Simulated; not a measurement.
# PbS: single points about a listed cell

A set of self-consistent runs on PbS under moves of single atoms, swapped elements, distortions that keep the symmetry, to map its energy surface near the listed cell.

Program: an electronic-structure code. Level of theory: DFT PBE, scalar-relativistic, plane waves, PAW. These are calculated values, not measurements.

3 further runs of the same task are left out: 2 that didn't finish, 1 set aside as unsound or not needed.

**1. The structure to begin with**

Symmetry: Fm-3m, No. 225, cubic system. Conventional cell: a = 5.930 Å, b = 5.930 Å, c = 5.930 Å, α = 90.00°, β = 90.00°, γ = 90.00°. Pb (site symmetry m-3m) has 6 S at 2.96 Å as nearest neighbours. S (site symmetry m-3m) is surrounded by 6 Pb at 2.96 Å.

As a file:

```
CELL_PARAMETERS angstrom
0.00000 2.96500 2.96500
2.96500 0.00000 2.96500
2.96500 2.96500 0.00000
ATOMIC_POSITIONS crystal
Pb 0.00000 0.00000 0.00000
S 0.50000 0.50000 0.50000
```

The structure comes from the Crystallography Open Database.

**2. A distortion that keeps the symmetry**

What differs from the listed cell: strain xx, yy, zz, yz, xz, xy = -3.6, -3.6, -3.6, +0.0, +0.0, +0.0 %.

input.yaml reads:

```yaml
crystal:
  lattice:
    - [0.0, 2.8586751, 2.8586751]
    - [2.8586751, 0.0, 2.8586751]
    - [2.8586751, 2.8586751, 0.0]
  atoms:
    - { symbol: Pb, position: [0.0, 0.0, 0.0] }
    - { symbol: S, position: [0.5, 0.5, 0.5] }
basis:
  ecutwfc: 420
kpoints:
  mp_grid: { grid: [10, 10, 10] }
hamiltonian:
  xc: pbe
scf:
  occupations: { method: gaussian, width: 0.05 }
output:
  forces: true
  stress: true
  eigenvalues: true
```

On the command line:

```bash
$ dft run input.yaml --threads 1 --pin off --max-ram 1331MiB --backend cpu --events-out ev --progress --plain --runs-dir out
```

The program printed:

```text
Warning: RAYON_NUM_THREADS=1 ignored (pool sized by the plan → 1); use --threads N
Engine: dft, x86_64-unknown-linux-gnu
Pseudopotentials: kind: paw
Pseudopotential: Pb, paw, valence charge 14, recommended cutoff 420 eV (normal), Pb.paw
Pseudopotential: S, paw, valence charge 6, recommended cutoff 420 eV (normal), S.paw
Functional definition: PBE
  parameter kappa = 0.804
  parameter beta = 0.06672455060314922
  exchange = pbe_x(kappa = kappa, mu = beta*pi^2/3)
  correlation = pbe_c(beta = beta)
Crystal: 2 atoms, lattice volume = 46.722 Å³
Basis set: ecut = 420 eV, 941 PW (Γ), exchange–correlation on 60×60×60 points (8 copies of the dense FFT grid, shifted against one another)
Bands: 14, of which v1, the nominal top of the filled ones, is band 10 counted from 1 (9 counted from 0)
Symmetry: 48 space group operations
Space group: Fm-3m (ITA 225), of the structure as read, at distance tolerance 3.6e-5 Å
k-points: 47 of 1000
Non-local potential: Pb, projectors of the file, l = 0: 2, l = 1: 2, l = 2: 2, l = 3: 2
Non-local potential: S, projectors of the file, l = 0: 2, l = 1: 2, l = 2: 2
PAW form: soft (Blöchl's): semilocal exchange-correlation on the pseudo side does not see the compensation charge
PAW one-centre angular grid: Pb, 590 points (default); XC on 64 Gauss nodes
PAW one-centre angular grid: S, 110 points (default); XC on 64 Gauss nodes
Initial density: superposition of atomic densities (neutral atoms: chi_scale 0, normalization atom), corrected by the library's trained network
Initial wavefunctions: pseudopotential atomic-orbital guess
Functional: x = pbe(κ = 0.804, μ = 0.2195149727645171), c = pbe(β = 0.06672455060314922)
SCF iter   1: F=—  HF=-12809.349479 eV  |F-HF|=—  |Δ(HF+E_count)|=         —  Δρ=6.20e-4  dr2=1.34e-4  ethr=1.77e-3  ⟨swp⟩=6.5  Hψ=4045  notcnv=0
preconditioner: auto → none  [insulator: Δε(μ)=0.122 eV  Ē_g=15.830 eV  σ=0.050 eV  W_gap=0.92  n_scr=14 (ndim 8)  ℏωp=24.3 eV  f_vac=0.000  D(μ)=0.04/eV (n_scr^D=0)  ε∞_Penn≈3.4]
SCF iter   2: F=—  HF=-12809.348441 eV  |F-HF|=—  |Δ(HF+E_count)|=   1.04e-3  Δρ=4.24e-4  dr2=6.31e-5  ethr=6.72e-7  ⟨swp⟩=3.1  Hψ=1734  notcnv=0
SCF iter   3: F=—  HF=-12809.348442 eV  |F-HF|=—  |Δ(HF+E_count)|=   8.75e-7  Δρ=2.34e-4  dr2=1.45e-5  ethr=3.16e-7  ⟨swp⟩=2.2  Hψ=970  notcnv=0
SCF iter   4: F=—  HF=-12809.348474 eV  |F-HF|=—  |Δ(HF+E_count)|=   3.14e-5  Δρ=1.10e-4  dr2=5.93e-6  ethr=7.24e-8  ⟨swp⟩=2.0  Hψ=1128  notcnv=0
SCF iter   5: F=—  HF=-12809.348472 eV  |F-HF|=—  |Δ(HF+E_count)|=   2.02e-6  Δρ=5.89e-5  dr2=1.74e-6  ethr=2.96e-8  ⟨swp⟩=2.0  Hψ=987  notcnv=0
SCF iter   6: F=—  HF=-12809.348471 eV  |F-HF|=—  |Δ(HF+E_count)|=   8.01e-7  Δρ=2.24e-5  dr2=2.51e-7  ethr=8.72e-9  ⟨swp⟩=2.0  Hψ=906  notcnv=0
SCF iter   7: F=-12809.348471 eV  HF=-12809.348471 eV  |F-HF|=1.06e-8  |Δ(HF+E_count)|=   1.28e-7  Δρ=4.70e-6  dr2=1.04e-8  ethr=5.00e-10  ⟨swp⟩=5.5  Hψ=3015  notcnv=0
SCF 1 converged in 7 iterations: F = -12809.348471 eV  dr2 = 1.04e-8
SCF converged after 7 iterations
Free energy (F): -12809.348471 eV
Harris-Foulkes:  -12809.348471 eV  (|F-HF|=1.06e-8)
Internal energy: -12809.348419 eV  (E = F + TS)
E sigma→0 (E₀):  -12809.348445 eV
Entropy (-TS):   -0.000051 eV (-0.026 meV/atom)
Fermi energy:    10.402998 eV
--- Per-component energies (eV) ---
  E_band       = -26.485138
  E_kinetic    = 397.537822
  E_local      = -1139.397859  (includes V_loc(G=0)·N_el)
  E_nonlocal   = 378.908561
  E_hartree    = 447.533104
  E_xc         = -320.093598
  E_vxc        = -222.620584  (∫ρ·V_xc dr)
  E_paw        = -11003.795622  (= ΣΔE_a)
  E_vpaw       = -335.975133  (= ΣTr[D̂ρ^β])
  E_aug_tail   = 0.000047  (compensation charges beyond the density's cutoff)
  E_ewald      = -1570.040874
  E_smearing   = -0.000051  (= −TS)
  E_closure    = -0.000000  (closes the sum)
  Σ components = -12809.348471   (vs F -12809.348471, Δ=0.00e0)
--- Forces (eV/Å), atoms counted from 1 ---
  atom   1  Pb    -0.00000000     0.00000000     0.00000000
  atom   2  S      0.00000000    -0.00000000    -0.00000000
  max |Σ_I F_I| component: 5.39e-30 eV/Å
--- Stress (GPa, compression-positive) ---
       10.737790       0.000000       0.000000
       -0.000000      10.737790      -0.000000
       -0.000000      -0.000000      10.737790
  P = ⅓ Tr σ = 10.7378 GPa (107.378 kbar)
--- Band table (eV; the first three rows and the last of 47) ---
  k-point 0: bands = ["-6.7682", "-6.7682", "-6.7682", "-6.7561", "-6.7561", "-4.3825", "4.4836", "7.5298", "7.5298", "7.5298", "15.8390", "15.8390", "15.8390", "16.6748"]
  k-point 1: bands = ["-6.7678", "-6.7662", "-6.7662", "-6.7562", "-6.7562", "-4.2812", "4.0177", "7.5640", "7.5640", "7.9077", "14.7158", "15.1058", "15.1058", "16.7938"]
  k-point 2: bands = ["-6.7763", "-6.7763", "-6.7673", "-6.7415", "-6.7415", "-3.9882", "3.0365", "7.6633", "7.6633", "8.6265", "13.2327", "13.9474", "13.9474", "16.8335"]
  k-point 46: bands = ["-6.9638", "-6.7652", "-6.7520", "-6.7239", "-6.6753", "-2.1515", "1.9524", "4.6674", "5.2686", "8.6395", "12.8723", "14.5192", "15.2993", "17.9165"]
```

Wall time 5.3 s (1 thread of an x86-64 CPU, shared host); peak memory 0.35 GiB.

**3. A further run, with the input changed**

input.yaml, as its differences from that of step 2:

```diff
@@ -6,3 +6,3 @@
   atoms:
-    - { symbol: Pb, position: [0.0, 0.0, 0.0] }
+    - { symbol: pb, position: [0.0, 0.0, 0.0] }
     - { symbol: S, position: [0.5, 0.5, 0.5] }
@@ -16,5 +16,6 @@
   occupations: { method: gaussian, width: 0.05 }
+  max_iter: 75
 output:
   forces: true
+  eigenvalues: true
   stress: true
-  eigenvalues: true
```

On the command line:

```bash
$ dft run input.yaml --threads 1 --pin off --max-ram 1331MiB --backend cpu --events-out ev --progress --plain --runs-dir out
```

The program printed:

```text
Error: YAML parse error: error: line 7 column 17: `pb` is not an element symbol (H … Og, case-exact)
 --> <input>:7:17
  |
5 |     - [2.8586751, 2.8586751, 0.0]
6 |   atoms:
7 |     - { symbol: pb, position: [0.0, 0.0, 0.0] }
  |                 ^ `pb` is not an element symbol (H … Og, case-exact)
8 |     - { symbol: S, position: [0.5, 0.5, 0.5] }
9 | basis:
  |
```

Wall time 0.08 s (1 thread, shared host); peak memory 0.04 GiB.

**4. Diagnosis**

Nothing was computed: the input was turned down at the start. Its message: «line 7 column 17: `pb` is not an element symbol (H … Og, case-exact)»

One of the atoms is labelled with something that isn't a chemical symbol in the accepted spelling.

The cure: write the element's symbol correctly.

**5. A single atom displaced**

What differs from the listed cell: atom 2 (S) moved by 0.04 Å.

input.yaml reads:

```yaml
crystal:
  lattice:
    - [0.0, 2.965, 2.965]
    - [2.965, 0.0, 2.965]
    - [2.965, 2.965, 0.0]
  atoms:
    - { symbol: Pb, position: [0.0, 0.0, 0.0] }
    - { symbol: S, position: [0.4924114671, 0.5075885329, 0.5075885329] }
basis:
  ecutwfc: 420
kpoints:
  mp_grid: { grid: [10, 10, 10] }
hamiltonian:
  xc: pbe
scf:
  occupations: { method: gaussian, width: 0.05 }
output:
  forces: true
  stress: true
  eigenvalues: true
  populations: true
```

On the command line:

```bash
$ dft run input.yaml --threads 1 --pin off --max-ram 1331MiB --backend cpu --events-out ev --progress --plain --runs-dir out
```

The program printed:

```text
Warning: RAYON_NUM_THREADS=1 ignored (pool sized by the plan → 1); use --threads N
Engine: dft, x86_64-unknown-linux-gnu
Pseudopotentials: kind: paw
Pseudopotential: Pb, paw, valence charge 14, recommended cutoff 420 eV (normal), Pb.paw
Pseudopotential: S, paw, valence charge 6, recommended cutoff 420 eV (normal), S.paw
Functional definition: PBE
  parameter kappa = 0.804
  parameter beta = 0.06672455060314922
  exchange = pbe_x(kappa = kappa, mu = beta*pi^2/3)
  correlation = pbe_c(beta = beta)
Crystal: 2 atoms, lattice volume = 52.132 Å³
Basis set: ecut = 420 eV, 965 PW (Γ), exchange–correlation on 60×60×60 points (8 copies of the dense FFT grid, shifted against one another)
Bands: 14, of which v1, the nominal top of the filled ones, is band 10 counted from 1 (9 counted from 0)
Symmetry: 8 space group operations
Space group: I4mm (ITA 107), of the structure as read, at distance tolerance 3.7e-5 Å
k-points: 102 of 1000 (time reversal used)
Non-local potential: Pb, projectors of the file, l = 0: 2, l = 1: 2, l = 2: 2, l = 3: 2
Non-local potential: S, projectors of the file, l = 0: 2, l = 1: 2, l = 2: 2
PAW form: soft (Blöchl's): semilocal exchange-correlation on the pseudo side does not see the compensation charge
PAW one-centre angular grid: Pb, 590 points (default); XC on 64 Gauss nodes
PAW one-centre angular grid: S, 110 points (default); XC on 64 Gauss nodes
Initial density: superposition of atomic densities (neutral atoms: chi_scale 0, normalization atom), corrected by the library's trained network
Initial wavefunctions: pseudopotential atomic-orbital guess
Functional: x = pbe(κ = 0.804, μ = 0.2195149727645171), c = pbe(β = 0.06672455060314922)
SCF iter   1: F=—  HF=-12809.557301 eV  |F-HF|=—  |Δ(HF+E_count)|=         —  Δρ=9.31e-4  dr2=6.93e-4  ethr=1.77e-3  ⟨swp⟩=6.4  Hψ=8578  notcnv=0
preconditioner: auto → none  [insulator: Δε(μ)=0.385 eV  Ē_g=15.462 eV  σ=0.050 eV  W_gap=1.00  n_scr=14 (ndim 8)  ℏωp=23.0 eV  f_vac=0.000  D(μ)=0.00/eV (n_scr^D=0)  ε∞_Penn≈3.2]
SCF iter   2: F=—  HF=-12809.556064 eV  |F-HF|=—  |Δ(HF+E_count)|=   1.24e-3  Δρ=5.00e-4  dr2=1.46e-4  ethr=3.46e-6  ⟨swp⟩=2.1  Hψ=3296  notcnv=0
SCF iter   3: F=—  HF=-12809.556061 eV  |F-HF|=—  |Δ(HF+E_count)|=   3.15e-6  Δρ=1.87e-4  dr2=1.98e-5  ethr=7.29e-7  ⟨swp⟩=2.7  Hψ=2640  notcnv=0
SCF iter   4: F=—  HF=-12809.556071 eV  |F-HF|=—  |Δ(HF+E_count)|=   1.07e-5  Δρ=4.58e-5  dr2=1.04e-6  ethr=9.92e-8  ⟨swp⟩=2.0  Hψ=1858  notcnv=0
iter 5 did not close the SCF: its close was put off for the readings that it lacked (scf_convergence_deferred on its scf_iter line)
SCF iter   5: F=-12809.556071 eV  HF=-12809.556071 eV  |F-HF|=7.11e-8  |Δ(HF+E_count)|=   1.14e-8  Δρ=1.16e-5  dr2=9.74e-8  ethr=5.22e-9  ⟨swp⟩=2.0  Hψ=2442  notcnv=0
SCF iter   6: F=-12809.556071 eV  HF=-12809.556071 eV  |F-HF|=1.34e-9  |Δ(HF+E_count)|=   2.77e-8  Δρ=3.67e-6  dr2=5.80e-9  ethr=4.87e-10  ⟨swp⟩=3.6  Hψ=6561  notcnv=0
SCF 1 converged in 6 iterations: F = -12809.556071 eV  dr2 = 5.80e-9
SCF converged after 6 iterations
Free energy (F): -12809.556071 eV
Harris-Foulkes:  -12809.556071 eV  (|F-HF|=1.34e-9)
Internal energy: -12809.556071 eV  (E = F + TS)
E sigma→0 (E₀):  -12809.556071 eV
Fermi energy:    8.647238 eV
--- Per-component energies (eV) ---
  E_band       = -55.020815
  E_kinetic    = 393.792110
  E_local      = -1221.108846  (includes V_loc(G=0)·N_el)
  E_nonlocal   = 378.547591
  E_hartree    = 474.870939
  E_xc         = -318.636488
  E_vxc        = -220.628681  (∫ρ·V_xc dr)
  E_paw        = -11003.380698  (= ΣΔE_a)
  E_vpaw       = -335.362121  (= ΣTr[D̂ρ^β])
  E_aug_tail   = 0.000052  (compensation charges beyond the density's cutoff)
  E_ewald      = -1513.640732
  E_smearing   = -0.000000  (= −TS)
  E_closure    = 0.000000  (closes the sum)
  Σ components = -12809.556071   (vs F -12809.556071, Δ=0.00e0)
--- Forces (eV/Å), atoms counted from 1 ---
  atom   1  Pb     0.02592614    -0.00000000     0.00000000
  atom   2  S     -0.02592841     0.00000000     0.00000000
  max |Σ_I F_I| component: 2.26e-6 eV/Å
--- Stress (GPa, compression-positive) ---
        2.369710       0.000000       0.000000
        0.000000       2.285267       0.000000
        0.000000       0.000000       2.285267
  P = ⅓ Tr σ = 2.3134 GPa (23.134 kbar)
--- Band table (eV; the first three rows and the last of 102) ---
  k-point 0: bands = ["-8.3691", "-8.3687", "-8.3687", "-8.3532", "-8.3532", "-5.1449", "2.4390", "6.2797", "6.2844", "6.2844", "13.6611", "13.6611", "13.6823", "15.1590"]
  k-point 1: bands = ["-8.3684", "-8.3666", "-8.3664", "-8.3541", "-8.3541", "-5.0591", "2.1357", "6.3076", "6.3111", "6.5135", "12.7795", "13.1166", "13.1352", "15.1439"]
  k-point 2: bands = ["-8.3689", "-8.3686", "-8.3672", "-8.3484", "-8.3482", "-4.8131", "1.4221", "6.3850", "6.3890", "7.0181", "11.4322", "12.1431", "12.1545", "15.1640"]
  k-point 101: bands = ["-8.4693", "-8.3655", "-8.3487", "-8.3387", "-8.3080", "-3.4354", "0.5823", "3.7729", "4.3031", "7.0984", "11.0625", "12.8568", "13.3853", "15.8172"]
--- Löwdin populations: 2 sites ---
  site symbol       q [e]
     0     Pb     13.4807
     1      S      6.4598
  spilling = 0.002976 (of n_electrons = 20.000000)
```

It took 18 s on 1 thread of an x86-64 CPU, shared host; peak memory 0.39 GiB.

By site:

| atom | Löwdin electrons |
| --- | --- |
| Pb1 | 13.48 |
| S2 | 6.46 |

**6. A run with other settings**

input.yaml, as its differences from that of step 5:

```diff
@@ -16,6 +16,7 @@
   occupations: { method: gaussian, width: 0.05 }
+  mixing: { algorithm: broyden, beta: 1.0, ndim: 1, preconditioner: none }
+  max_iter: 80
 output:
   forces: true
+  eigenvalues: true
   stress: true
-  eigenvalues: true
-  populations: true
```

On the command line:

```bash
$ dft run input.yaml --threads 1 --pin off --max-ram 1331MiB --backend cpu --events-out ev --progress --plain --runs-dir out
```

The program printed:

```text
Warning: RAYON_NUM_THREADS=1 ignored (pool sized by the plan → 1); use --threads N
Engine: dft, x86_64-unknown-linux-gnu
Pseudopotentials: kind: paw
Pseudopotential: Pb, paw, valence charge 14, recommended cutoff 420 eV (normal), Pb.paw
Pseudopotential: S, paw, valence charge 6, recommended cutoff 420 eV (normal), S.paw
Functional definition: PBE
  parameter kappa = 0.804
  parameter beta = 0.06672455060314922
  exchange = pbe_x(kappa = kappa, mu = beta*pi^2/3)
  correlation = pbe_c(beta = beta)
Crystal: 2 atoms, lattice volume = 52.132 Å³
Basis set: ecut = 420 eV, 965 PW (Γ), exchange–correlation on 60×60×60 points (8 copies of the dense FFT grid, shifted against one another)
Bands: 14, of which v1, the nominal top of the filled ones, is band 10 counted from 1 (9 counted from 0)
Symmetry: 8 space group operations
Space group: I4mm (ITA 107), of the structure as read, at distance tolerance 3.7e-5 Å
k-points: 102 of 1000 (time reversal used)
Non-local potential: Pb, projectors of the file, l = 0: 2, l = 1: 2, l = 2: 2, l = 3: 2
Non-local potential: S, projectors of the file, l = 0: 2, l = 1: 2, l = 2: 2
PAW form: soft (Blöchl's): semilocal exchange-correlation on the pseudo side does not see the compensation charge
PAW one-centre angular grid: Pb, 590 points (default); XC on 64 Gauss nodes
PAW one-centre angular grid: S, 110 points (default); XC on 64 Gauss nodes
Initial density: superposition of atomic densities (neutral atoms: chi_scale 0, normalization atom), corrected by the library's trained network
Initial wavefunctions: pseudopotential atomic-orbital guess
Functional: x = pbe(κ = 0.804, μ = 0.2195149727645171), c = pbe(β = 0.06672455060314922)
SCF iter   1: F=—  HF=-12809.557301 eV  |F-HF|=—  |Δ(HF+E_count)|=         —  Δρ=9.31e-4  dr2=6.93e-4  ethr=1.77e-3  ⟨swp⟩=6.4  Hψ=8578  notcnv=0
SCF iter   2: F=—  HF=-12809.556622 eV  |F-HF|=—  |Δ(HF+E_count)|=   6.79e-4  Δρ=1.40e-3  dr2=1.74e-3  ethr=3.46e-6  ⟨swp⟩=2.0  Hψ=3341  notcnv=0  κ⁻¹=1.0e0(r=1)
SCF iter   3: F=—  HF=-12809.556089 eV  |F-HF|=—  |Δ(HF+E_count)|=   5.33e-4  Δρ=2.35e-4  dr2=3.60e-5  ethr=3.46e-6  ⟨swp⟩=2.0  Hψ=1938  notcnv=0  κ⁻¹=1.0e0(r=1)
SCF iter   4: F=—  HF=-12809.556090 eV  |F-HF|=—  |Δ(HF+E_count)|=   3.59e-7  Δρ=2.61e-4  dr2=4.13e-5  ethr=1.80e-7  ⟨swp⟩=2.0  Hψ=2448  notcnv=0  κ⁻¹=1.0e0(r=1)
SCF iter   5: F=—  HF=-12809.556072 eV  |F-HF|=—  |Δ(HF+E_count)|=   1.78e-5  Δρ=3.17e-5  dr2=8.11e-7  ethr=1.80e-7  ⟨swp⟩=2.0  Hψ=2429  notcnv=0  κ⁻¹=1.0e0(r=1)
SCF iter   6: F=—  HF=-12809.556072 eV  |F-HF|=—  |Δ(HF+E_count)|=   1.54e-7  Δρ=3.88e-5  dr2=1.28e-6  ethr=4.06e-9  ⟨swp⟩=2.0  Hψ=2448  notcnv=0  κ⁻¹=1.0e0(r=1)
SCF iter   7: F=-12809.556071 eV  HF=-12809.556071 eV  |F-HF|=1.43e-9  |Δ(HF+E_count)|=   4.14e-7  Δρ=1.31e-6  dr2=1.56e-9  ethr=5.00e-10  ⟨swp⟩=3.8  Hψ=7335  notcnv=0
SCF 1 converged in 7 iterations: F = -12809.556071 eV  dr2 = 1.56e-9
SCF converged after 7 iterations
Stability not checked: this state was not tested for a lower state beside it, because the mixer in use, unlike msr1, does not test its closes by its own steps (another_mixer; see scf.mixing.algorithm and scf.lower_state_search)
Free energy (F): -12809.556071 eV
Harris-Foulkes:  -12809.556071 eV  (|F-HF|=1.43e-9)
Internal energy: -12809.556071 eV  (E = F + TS)
E sigma→0 (E₀):  -12809.556071 eV
Fermi energy:    8.647271 eV
--- Per-component energies (eV) ---
  E_band       = -55.018637
  E_kinetic    = 393.792075
  E_local      = -1221.106423  (includes V_loc(G=0)·N_el)
  E_nonlocal   = 378.546293
  E_hartree    = 474.869126
  E_xc         = -318.636479
  E_vxc        = -220.628707  (∫ρ·V_xc dr)
  E_paw        = -11003.379984  (= ΣΔE_a)
  E_vpaw       = -335.361148  (= ΣTr[D̂ρ^β])
  E_aug_tail   = 0.000052  (compensation charges beyond the density's cutoff)
  E_ewald      = -1513.640732
  E_smearing   = -0.000000  (= −TS)
  E_closure    = 0.000000  (closes the sum)
  Σ components = -12809.556071   (vs F -12809.556071, Δ=0.00e0)
--- Forces (eV/Å), atoms counted from 1 ---
  atom   1  Pb     0.02592547    -0.00000000     0.00000000
  atom   2  S     -0.02593134     0.00000000     0.00000000
  max |Σ_I F_I| component: 5.87e-6 eV/Å
--- Stress (GPa, compression-positive) ---
        2.369806       0.000000       0.000000
        0.000000       2.285358       0.000000
        0.000000       0.000000       2.285358
  P = ⅓ Tr σ = 2.3135 GPa (23.135 kbar)
--- Band table (eV; the first three rows and the last of 102) ---
  k-point 0: bands = ["-8.3689", "-8.3685", "-8.3685", "-8.3530", "-8.3530", "-5.1449", "2.4391", "6.2797", "6.2844", "6.2844", "13.6612", "13.6612", "13.6823", "15.1590"]
  k-point 1: bands = ["-8.3682", "-8.3664", "-8.3662", "-8.3540", "-8.3539", "-5.0591", "2.1358", "6.3076", "6.3111", "6.5135", "12.7795", "13.1166", "13.1352", "15.1439"]
  k-point 2: bands = ["-8.3687", "-8.3684", "-8.3670", "-8.3482", "-8.3480", "-4.8131", "1.4222", "6.3850", "6.3890", "7.0181", "11.4322", "12.1431", "12.1545", "15.1640"]
  k-point 101: bands = ["-8.4691", "-8.3653", "-8.3485", "-8.3385", "-8.3078", "-3.4354", "0.5823", "3.7729", "4.3031", "7.0984", "11.0625", "12.8568", "13.3853", "15.8172"]
```

Wall time 16 s (1 thread of an x86-64 CPU, shared host); peak memory 0.39 GiB.

**7. Can this result be trusted?**

The run converged and reported no error. That alone doesn't make the input a sound one.

The suspect setting: scf.mixing.algorithm is broyden; scf.mixing.beta is 1.0; scf.mixing.ndim is 1; scf.mixing.preconditioner is none. The risk: mixing too aggressive. Here it did no harm, as the sound run's energy shows (within 1 meV an atom). Several mixing settings were changed at once, so this run can't tell how much each is to blame.

To undo it: delete scf.mixing.algorithm, scf.mixing.beta, scf.mixing.ndim and scf.mixing.preconditioner (the default then holds).

| run | ending | energy change | pressure (GPa) | gap (eV) | force (eV/Å) | cycles | time |
| --- | --- | --- | --- | --- | --- | --- | --- |
| step 5 | converged | 0 | 2.3 | 0.38 | 0.03 | 6 | 18 s |
| altered | converged | 0.0 meV/atom | 2.3 | 0.38 | 0.03 | 7 | 16 s |

The changed mixing doesn't alter the result here (within 0.5 meV/atom). Cost: 7 SCF cycles against 6.

(Continued in part 2 of 2.)
